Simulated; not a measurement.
# Fe2B (I4/mcm): equation of state, part 4 of 4

Aim: the bulk modulus of Fe2B (I4/mcm) from energies at several volumes around the relaxed one, with shape and atoms relaxed at each.

DFT r²SCAN, scalar-relativistic, plane waves, PAW.

### Step 5. At 1.040 of the relaxed volume

The COD entry's cell or inner coordinates are ideal or old and differ from later refinements, so a difference from it is no clean test against experiment.

File input.yaml:

```yaml
crystal:
  lattice:
    - [-2.576448406, 2.576448406, 2.150446418]
    - [2.576448406, -2.576448406, 2.150446418]
    - [2.576448406, 2.576448406, -2.150446418]
  atoms:
    - { symbol: Fe, position: [0.1678883373, 0.6678883373, 0.8357766746], spin: 2.74 }
    - { symbol: Fe, position: [0.3321116627, 0.1678883373, 0.5], spin: 2.74 }
    - { symbol: Fe, position: [0.8321116627, 0.3321116627, 0.1642233254], spin: 2.74 }
    - { symbol: Fe, position: [0.6678883373, 0.8321116627, 0.5], spin: 2.74 }
    - { symbol: B, position: [0.75, 0.75, 0.0] }
    - { symbol: B, position: [0.25, 0.25, 0.0] }
basis:
  ecutwfc: 500
  ecutrho_ratio: 4
kpoints:
  mp_grid: { grid: [12, 12, 12] }
hamiltonian:
  xc: r2scan
scf:
  occupations: { method: gaussian, width: 0.05 }
output:
  forces: true
  stress: true
  eigenvalues: true
  populations: true
magnetization:
  spin_polarized: true
relax:
  f_tol: 0.01
  max_steps: 40
  cell: { stress_tol: 0.1, fix: [volume] }
```

On the command line:

```sh
$ dft run input.yaml --threads 4 --pin off --max-ram 10240MiB --backend cpu --events-out ev --progress --plain --runs-dir out
```

The log of the run:

```text
Warning: RAYON_NUM_THREADS=4 ignored (pool sized by the plan → 4); use --threads N
Engine: dft, x86_64-unknown-linux-gnu
Pseudopotentials: kind: paw
Pseudopotential: Fe, paw, valence charge 16, recommended cutoff 500 eV (meta_gga), Fe.paw
Pseudopotential: B, paw, valence charge 3, recommended cutoff 500 eV (meta_gga), B.paw
Functional definition: r2SCAN
  parameter k0 = 0.174
  parameter k1 = 0.065
  parameter a1 = 4.9479
  exchange = r2scan_x(k0 = k0, k1 = k1, a1 = a1)
  correlation = r2scan_c
Crystal: 6 atoms, lattice volume = 57.099 Å³
Basis set: ecut = 500 eV, 1479 PW (Γ), exchange–correlation on 128×128×128 points (64 copies of the dense FFT grid, shifted against one another)
Bands: 49, of which v1, the nominal top of the filled ones, is band 35 counted from 1 (34 counted from 0)
Symmetry: 16 space group operations
Space group: I4/mcm (ITA 140), of the structure as read, at distance tolerance 3.9e-5 Å
Magnetic group: BNS 140.541 (UNI 1201), of the structure as read, at distance tolerance 3.9e-5 Å
k-points: 163 of 1728
Non-local potential: Fe, projectors of the file, l = 0: 3, l = 1: 2, l = 2: 3, l = 3: 1
Non-local potential: B, projectors of the file, l = 0: 2, l = 1: 2, l = 2: 1
PAW form: soft (Blöchl's): semilocal exchange-correlation on the pseudo side does not see the compensation charge
PAW frozen core: Fe, regenerated for the run's functional (the file was generated under x = pbe(κ = 0.804, μ = 0.2195149727645171), c = pbe(β = 0.06672455060314922))
PAW frozen core: B, regenerated for the run's functional (the file was generated under x = pbe(κ = 0.804, μ = 0.2195149727645171), c = pbe(β = 0.06672455060314922))
PAW one-centre angular grid: Fe, 590 points (default); XC on 160 Gauss nodes
PAW one-centre angular grid: B, 302 points (default); XC on 160 Gauss nodes
Initial density: superposition of atomic densities (chi_scale 0.1, normalization cell)
Starting moments: Σ|m| = 10.96 μB on 4 of 6 sites
Initial wavefunctions: pseudopotential atomic-orbital guess
Functional: x = r2scan, c = r2scan; τ floored in thin density (d = 2e-4 eV/Å³)
SCF iter   1: F=—  HF=-18258.368738 eV  |F-HF|=—  |Δ(HF+E_count)|=         —  Δρ=9.32e-2 (↑4.87e-2 ↓9.32e-2)  dr2=9.57e0  dr2_τ=1.15e-1  dr2_m=3.56e-1  M=9.936 μB ∫|m|=10.756 μB  β_m=1.00  ethr=3.10e-3  ⟨swp⟩=5.6  Hψ=53537  notcnv=0  defer=4
Mixer restart at iter 1: flushing history
preconditioner: auto → Kerker (q_TF=auto, 2.823 Å⁻¹)  [metal: Δε(μ)=0.001 eV  Ē_g=8.891 eV  σ=0.050 eV  W_gap=0.02  n_scr=16 (ndim 8)  ℏωp=30.3 eV  f_vac=0.000  D(μ)=2.79/eV (n_scr^D=18)]
spin=Collinear: Kerker preconditioning applied to the charge; magnetization (m = ρ↑ − ρ↓) channel mixes plain (no charge-response kernel on spin).
SCF iter   2: F=—  HF=-18256.172878 eV  |F-HF|=—  |Δ(HF+E_count)|=    2.20e0  Δρ=3.73e-2 (↑1.48e-2 ↓3.73e-2)  dr2=1.48e0  dr2_τ=2.40e-2  dr2_m=1.08e-1  M=9.829 μB ∫|m|=11.199 μB  β_m=1.00  ethr=3.10e-3  ⟨swp⟩=3.5  Hψ=32950  notcnv=0  defer=1349  κ⁻¹=1.0e0(r=1)
SCF iter   3: F=—  HF=-18256.543711 eV  |F-HF|=—  |Δ(HF+E_count)|=   3.71e-1  Δρ=1.15e-2 (↑8.90e-3 ↓1.15e-2)  dr2=9.91e-2  dr2_τ=3.69e-3  dr2_m=4.36e-3  M=9.695 μB ∫|m|=11.345 μB  β_m=1.00  ethr=2.11e-3  ⟨swp⟩=2.0  Hψ=20803  notcnv=0  defer=1360  κ⁻¹=3.7e-2(r=2)
SCF iter   4: F=—  HF=-18256.995617 eV  |F-HF|=—  |Δ(HF+E_count)|=         —  Δρ=1.08e-2 (↑7.94e-3 ↓1.08e-2)  dr2=9.60e-2  dr2_τ=2.26e-3  dr2_m=1.71e-3  M=9.605 μB ∫|m|=11.265 μB  β_m=1.00  ethr=1.42e-4  ⟨swp⟩=3.3  Hψ=30707  notcnv=0  defer=1370
Mixer restart at iter 4: flushing history
SCF iter   5: F=—  HF=-18257.504936 eV  |F-HF|=—  |Δ(HF+E_count)|=   5.09e-1  Δρ=7.52e-3 (↑5.71e-3 ↓7.52e-3)  dr2=5.31e-2  dr2_τ=1.25e-3  dr2_m=6.29e-4  M=9.584 μB ∫|m|=11.231 μB  β_m=1.00  ethr=1.37e-4  ⟨swp⟩=3.4  Hψ=28705  notcnv=0  defer=1375  κ⁻¹=1.0e0(r=1)
SCF iter   6: F=—  HF=-18258.076354 eV  |F-HF|=—  |Δ(HF+E_count)|=   5.71e-1  Δρ=3.11e-3 (↑2.76e-3 ↓3.11e-3)  dr2=1.61e-2  dr2_τ=8.11e-5  dr2_m=9.43e-5  M=9.529 μB ∫|m|=11.147 μB  β_m=1.00  ethr=7.58e-5  ⟨swp⟩=3.1  Hψ=33905  notcnv=0  defer=1381  κ⁻¹=3.8e-2(r=2)
SCF iter   7: F=—  HF=-18258.078282 eV  |F-HF|=—  |Δ(HF+E_count)|=   1.93e-3  Δρ=2.48e-3 (↑2.36e-3 ↓2.48e-3)  dr2=1.13e-2  dr2_τ=6.45e-5  dr2_m=2.52e-5  M=9.510 μB ∫|m|=11.124 μB  β_m=1.00  ethr=2.30e-5  ⟨swp⟩=2.8  Hψ=29082  notcnv=0  defer=1379  κ⁻¹=6.4e-3(r=3)
SCF iter   8: F=—  HF=-18258.061630 eV  |F-HF|=—  |Δ(HF+E_count)|=   1.67e-2  Δρ=1.14e-3 (↑1.14e-3 ↓1.07e-3)  dr2=8.96e-4  dr2_τ=1.89e-5  dr2_m=1.07e-5  M=9.491 μB ∫|m|=11.109 μB  β_m=1.00  ethr=1.61e-5  ⟨swp⟩=2.5  Hψ=27517  notcnv=0  defer=1379  κ⁻¹=2.7e-3(r=4)
SCF iter   9: F=—  HF=-18258.079100 eV  |F-HF|=—  |Δ(HF+E_count)|=   1.75e-2  Δρ=7.63e-4 (↑7.45e-4 ↓7.63e-4)  dr2=8.43e-4  dr2_τ=3.81e-6  dr2_m=5.17e-6  M=9.507 μB ∫|m|=11.127 μB  β_m=1.00  ethr=1.28e-6  ⟨swp⟩=2.2  Hψ=30861  notcnv=0  defer=1366  κ⁻¹=7.6e-4(r=5)
SCF iter  10: F=—  HF=-18258.079188 eV  |F-HF|=—  |Δ(HF+E_count)|=   8.80e-5  Δρ=5.95e-4 (↑5.54e-4 ↓5.95e-4)  dr2=4.81e-4  dr2_τ=2.00e-6  dr2_m=2.22e-6  M=9.509 μB ∫|m|=11.128 μB  β_m=1.00  ethr=1.20e-6  ⟨swp⟩=1.0  Hψ=15974  notcnv=0  defer=1366  κ⁻¹=5.1e-5(r=6)
SCF iter  11: F=—  HF=-18258.079411 eV  |F-HF|=—  |Δ(HF+E_count)|=   2.23e-4  Δρ=2.02e-4 (↑1.73e-4 ↓2.02e-4)  dr2=5.75e-5  dr2_τ=1.84e-7  dr2_m=1.08e-6  M=9.512 μB ∫|m|=11.128 μB  β_m=1.00  ethr=6.88e-7  ⟨swp⟩=2.0  Hψ=21180  notcnv=0  defer=1366  κ⁻¹=8.8e-6(r=7)
SCF iter  12: F=—  HF=-18258.079384 eV  |F-HF|=—  |Δ(HF+E_count)|=   2.69e-5  Δρ=1.64e-4 (↑1.64e-4 ↓1.27e-4)  dr2=2.73e-5  dr2_τ=9.90e-8  dr2_m=4.54e-7  M=9.512 μB ∫|m|=11.127 μB  β_m=1.00  ethr=8.21e-8  ⟨swp⟩=2.0  Hψ=24627  notcnv=0  defer=1366  κ⁻¹=5.2e-6(r=8)
SCF iter  13: F=—  HF=-18258.079437 eV  |F-HF|=—  |Δ(HF+E_count)|=   5.25e-5  Δρ=8.36e-5 (↑7.90e-5 ↓8.36e-5)  dr2=8.02e-6  dr2_τ=4.12e-8  dr2_m=2.56e-8  M=9.511 μB ∫|m|=11.127 μB  β_m=1.00  ethr=3.90e-8  ⟨swp⟩=1.6  Hψ=20907  notcnv=0  defer=1366  κ⁻¹=7.9e-6(r=8)
SCF iter  14: F=—  HF=-18258.079447 eV  |F-HF|=—  |Δ(HF+E_count)|=   1.02e-5  Δρ=4.84e-5 (↑4.12e-5 ↓4.84e-5)  dr2=2.64e-6  dr2_τ=1.75e-8  dr2_m=1.96e-8  M=9.511 μB ∫|m|=11.127 μB  β_m=1.00  ethr=1.15e-8  ⟨swp⟩=1.1  Hψ=16036  notcnv=0  defer=1366  κ⁻¹=4.0e-6(r=8)
SCF iter  15: F=—  HF=-18258.079449 eV  |F-HF|=—  |Δ(HF+E_count)|=   2.28e-6  Δρ=2.22e-5 (↑1.51e-5 ↓2.22e-5)  dr2=4.29e-7  dr2_τ=2.36e-9  dr2_m=1.85e-8  M=9.511 μB ∫|m|=11.126 μB  β_m=1.00  ethr=3.77e-9  ⟨swp⟩=2.3  Hψ=22969  notcnv=0  defer=1366  κ⁻¹=1.5e-6(r=8)
SCF iter  16: F=—  HF=-18258.079450 eV  |F-HF|=—  |Δ(HF+E_count)|=   1.00e-6  Δρ=7.59e-6 (↑4.82e-6 ↓7.59e-6)  dr2=1.70e-8  dr2_τ=5.81e-10  dr2_m=5.23e-9  M=9.511 μB ∫|m|=11.126 μB  β_m=1.00  ethr=6.12e-10  ⟨swp⟩=2.0  Hψ=24349  notcnv=0  defer=1366  κ⁻¹=9.4e-6(r=8)
SCF iter  17: F=—  HF=-18258.079450 eV  |F-HF|=—  |Δ(HF+E_count)|=   5.40e-8  Δρ=4.37e-6 (↑3.75e-6 ↓4.37e-6)  dr2=5.86e-9  dr2_τ=4.39e-10  dr2_m=1.37e-9  M=9.510 μB ∫|m|=11.126 μB  β_m=1.00  ethr=2.43e-11  ⟨swp⟩=2.0  Hψ=27439  notcnv=0  defer=1366  κ⁻¹=5.5e-6(r=8)
SCF iter  18: F=—  HF=-18258.079450 eV  |F-HF|=—  |Δ(HF+E_count)|=   2.02e-8  Δρ=2.35e-6 (↑2.35e-6 ↓2.05e-6)  dr2=3.07e-9  dr2_τ=1.03e-10  dr2_m=1.84e-10  M=9.510 μB ∫|m|=11.126 μB  β_m=1.00  ethr=8.38e-12  ⟨swp⟩=3.0  Hψ=32508  notcnv=0  defer=1366  κ⁻¹=1.6e-6(r=8)
SCF iter  19: F=-18258.079450 eV  HF=-18258.079450 eV  |F-HF|=1.74e-9  |Δ(HF+E_count)|=   1.00e-8  Δρ=1.84e-6 (↑1.84e-6 ↓1.14e-6)  dr2=4.41e-9  dr2_τ=4.98e-11  dr2_m=1.42e-10  M=9.510 μB ∫|m|=11.126 μB  ethr=4.39e-12  ⟨swp⟩=7.7  Hψ=68040  notcnv=0
SCF 1 converged in 19 iterations: F = -18258.079450 eV  dr2 = 4.41e-9
relax step   1: F+E_penalty+E_count = -18258.07945001 eV  Δ(F+E_penalty+E_count) = +0.000e0 eV  max|allowed force component| = 2.197e-2 eV/Å  Δτ_max = 0.0000 Å  P = -8.553 GPa  Ω = 57.099 Å³  fix = [volume]  reactions: volume -8.553 GPa  (19 SCF iters, dr2 threshold 1.00e-7 eV, accepted)
[... 15 lines left out ...]
relax step   2: F+E_penalty+E_count = -18258.07954647 eV  Δ(F+E_penalty+E_count) = -9.646e-5 eV  max|allowed force component| = 1.594e-2 eV/Å  Δτ_max = 0.0009 Å  P = -8.535 GPa  Ω = 57.099 Å³  energy of the carried Pulay correction = -3.267e-17 eV  fix = [volume]  reactions: volume -8.535 GPa  (8 SCF iters, dr2 threshold 3.02e-8 eV, accepted)
[... 14 lines left out ...]
relax step   3: F+E_penalty+E_count = -18258.07965640 eV  Δ(F+E_penalty+E_count) = -1.099e-4 eV  max|allowed force component| = 1.090e-3 eV/Å  Δτ_max = 0.0024 Å  P = -8.480 GPa  Ω = 57.099 Å³  energy of the carried Pulay correction = +4.356e-17 eV  fix = [volume]  reactions: volume -8.480 GPa  (10 SCF iters, dr2 threshold 1.59e-8 eV, accepted)
[... 15 lines left out ...]
relax step   4: F+E_penalty+E_count = -18258.07965749 eV  Δ(F+E_penalty+E_count) = -1.093e-6 eV  max|allowed force component| = 1.072e-3 eV/Å  Δτ_max = 0.0000 Å  P = -8.480 GPa  Ω = 57.099 Å³  fix = [volume]  reactions: volume -8.480 GPa  stress off target by 6.91e-3 GPa on what of the cell is left free  SCF on the basis re-selected at this cell (its energy is not comparable with the rows above)  (10 SCF iters)
basis re-selected at this cell: Δ(F+E_penalty+E_count) = -1.093e-6 eV, ΔP = +0.000 GPa vs the last step (what re-selecting the basis moved, of the pressure what is left beyond the Pulay correction that the steps carried, after the strain that the cell walked since its last selection, with what the two solves' SCF thresholds leave and, on support functions, any second-order correction that the steps lacked; it is no measure of the basis error at this ecutwfc). This SCF's stress stands 6.91e-3 GPa from its target on what of the cell is left free (relax.cell.stress_tol is 1.00e-1 GPa) and its largest allowed force component is 1.07e-3 eV/Å (relax.f_tol is 1.00e-2 eV/Å): within both
SCF converged after 10 iterations
Stability not checked: this state was not tested for a lower state beside it, because the mixer in use, unlike msr1, does not test its closes by its own steps (another_mixer; see scf.mixing.algorithm and scf.lower_state_search)
Magnetization: 9.5149 μB (39.7575 up, 30.2425 down)
Absolute magnetization: 11.1291 μB (∫|ρ↑−ρ↓|, with the PAW one-centre terms)
Spin contamination: 0.3892 ħ² per cell (⟨S²⟩ above its minimum at these occupations)
Per-site moments (μB) at R_I (Å): [(2.5230325190951493, 0.9065329740200947), (2.5230325190951475, 0.9065329740200949), (2.5230325190951493, 0.9065329740200947), (2.5230325190951493, 0.906532974020095), (-0.18879147995611267, 0.886772515904052), (-0.18879147995611315, 0.886772515904052)]
Free energy (F): -18258.079657 eV
Harris-Foulkes:  -18258.079657 eV  (|F-HF|=3.64e-12)
Internal energy: -18258.076530 eV  (E = F + TS)
E sigma→0 (E₀):  -18258.078094 eV
Entropy (-TS):   -0.003127 eV (-0.521 meV/atom)
Fermi energy:    17.780411 eV
--- Per-component energies (eV) ---
  E_band       = -955.649987
  E_kinetic    = 1492.126162
  E_local      = -8956.117299  (includes V_loc(G=0)·N_el)
  E_nonlocal   = 904.476531
  E_hartree    = 3794.104847
  E_xc         = -516.772332
  E_vxc        = -756.561152  (∫ρ·V_xc dr)
  E_paw        = -5669.322091  (= ΣΔE_a)
  E_vpaw       = -1280.067520  (= ΣTr[D̂ρ^β])
  E_aug_tail   = 0.001075  (compensation charges beyond the density's cutoff)
  E_vtau       = 52.282874  (kinetic-family band-sum trace: ∫τ·v_τ [+ j·A + Jᵃ·Aᵃ] dr)
  E_ewald      = -9305.378639
  E_core_change = -1.194784  (= ΣΔE_core)
  E_smearing   = -0.003127  (= −TS)
  E_closure    = 0.000000  (closes the sum)
  Σ components = -18258.079657   (vs F -18258.079657, Δ=0.00e0)
--- Forces (eV/Å), atoms counted from 1 ---
  atom   1  Fe    -0.00107248    -0.00107248     0.00000000
  atom   2  Fe    -0.00107248     0.00107248    -0.00000000
  atom   3  Fe     0.00107248     0.00107248     0.00000000
  atom   4  Fe     0.00107248    -0.00107248    -0.00000000
  atom   5  B      0.00000000     0.00000000     0.00000000
  atom   6  B     -0.00000000    -0.00000000     0.00000000
  max |Σ_I F_I| component: 2.08e-17 eV/Å
--- Stress (GPa, compression-positive) ---
       -8.476220       0.000000       0.000000
        0.000000      -8.476220       0.000000
        0.000000       0.000000      -8.486589
  P = ⅓ Tr σ = -8.4797 GPa (-84.797 kbar)
--- Band table (eV; the first three rows and the last of 326) ---
  k-point 0 ↑: bands = ["-74.8053", "-74.7718", "-74.7384", "-74.7384", "-39.5655", "-39.5655", "-39.5386", "-39.5325", "-39.5325", "-39.5143", "-39.4792", "-39.4615", "-39.3748", "-39.3006", "-39.2926", "-39.2926", "5.0208", "10.4552", "12.1710", "12.3727", "12.5961", "12.5961", "13.0188", "13.2698", "13.2698", "13.4323", "13.4323", "13.6980", "14.3446", "14.4047", "14.8229", "14.9391", "14.9391", "15.1166", "15.7485", "15.7485", "16.0492", "17.1657", "18.4546", "18.4546", "20.1935", "20.1935", "21.2975", "21.3278", "22.4748", "25.7000", "26.0482", "26.0482", "26.3566"]
[... 3 lines left out ...]
--- Relaxed structure (3 steps of the walk, 3 accepted, 1 SCFs on fresh bases) ---
  F+E_penalty+E_count = -18258.07965749 eV   max|allowed force component| = 1.072e-3 eV/Å   (the final SCF, on the basis selected at the relaxed cell)
  cell:  # Å, volume = 57.0994 Å³
    - [-2.5768647651259347, 2.5768647651259347, 2.149751553706794]
    - [2.5768647651259347, -2.5768647651259347, 2.149751553706794]
    - [2.5768647651259347, 2.5768647651259347, -2.149751553706794]
  atoms:
    - { symbol: Fe, position: [0.16834216920180328, 0.6683421692018034, 0.8366843384036067] }
    - { symbol: Fe, position: [0.3316578307981967, 0.1683421692018033, 0.5] }
    - { symbol: Fe, position: [0.8316578307981968, 0.33165783079819666, 0.16331566159639346] }
    - { symbol: Fe, position: [0.6683421692018033, 0.8316578307981969, 0.5] }
    - { symbol: B, position: [0.7500000000000002, 0.7500000000000002, 3.506772378210736e-21] }
    - { symbol: B, position: [0.25, 0.25, 3.506772378210743e-21] }
--- Löwdin populations: 6 sites ---
  site symbol       q [e]    m [muB]
     0     Fe     15.4011     2.5718
     1     Fe     15.4011     2.5718
     2     Fe     15.4011     2.5718
     3     Fe     15.4011     2.5718
     4      B      3.8615    -0.2850
     5      B      3.8615    -0.2850
  spilling = 0.009609 (of n_electrons = 70.000000)
```

It took 5.1 min on 4 threads of Intel Xeon at 2.50GHz (Skylake/Cascade Lake), shared host; peak memory 1.2 GiB.

How the relaxation went:

```
step  energy from step 1 (meV/atom)  largest force component (eV/Å)  pressure (GPa)  volume (Å³/atom)
   1                            0.0                           0.022           -8.55             9.517
   2                            0.0                           0.016           -8.53             9.517
   3                            0.0                           0.001           -8.48             9.517
   4                            0.0                           0.001           -8.48             9.517
```

Step 1 is the start. Step 4 repeats the geometry before it on a plane-wave basis chosen anew for the final cell, which leaves the energy as it was.

Result: volume 9.517 Å³/atom, pressure -8.48 GPa, a metal on this mesh, moments in the atoms' spheres Fe 2.52; B -0.19 μB.

### Step 6. Energy and pressure against volume

Energies have the smearing extrapolated to zero and count from the lowest point.

```
volume (Å³/atom)  energy (meV/atom)  pressure (GPa)  gap (eV)  moment of atom 1 (μB)
           8.785              11.11           10.18     metal                   2.37
           8.968               2.59            4.76     metal                   2.41
           9.151               0.00           -0.06     metal                   2.45
           9.334               2.43           -4.35     metal                   2.49
           9.517               9.78           -8.48     metal                   2.52
```

volume (Å³/atom), energy (meV/atom) and a bar:
```
     8.78       11.1 ##############################
     8.97        2.6 #######
     9.15        0.0 
     9.33        2.4 #######
     9.52        9.8 ##########################
```

### Step 7. Outcome

The summary covers parts 1 to 4.

| quantity | value |
| --- | --- |
| V0 | 9.150 Å³/atom |
| B0 | 229 GPa |
| B0′ | 3.9 |
| scatter of the fit | 0.041 meV/atom |

What this shows: The fitted minimum lies at 9.15 Å³/atom, and the bulk modulus is 229 GPa, a stiff solid. One per cent of compression takes about 2.3 GPa. The moment on atom 1 grows from 2.37 to 2.52 μB on expansion. These are values at 0 K without zero-point motion.
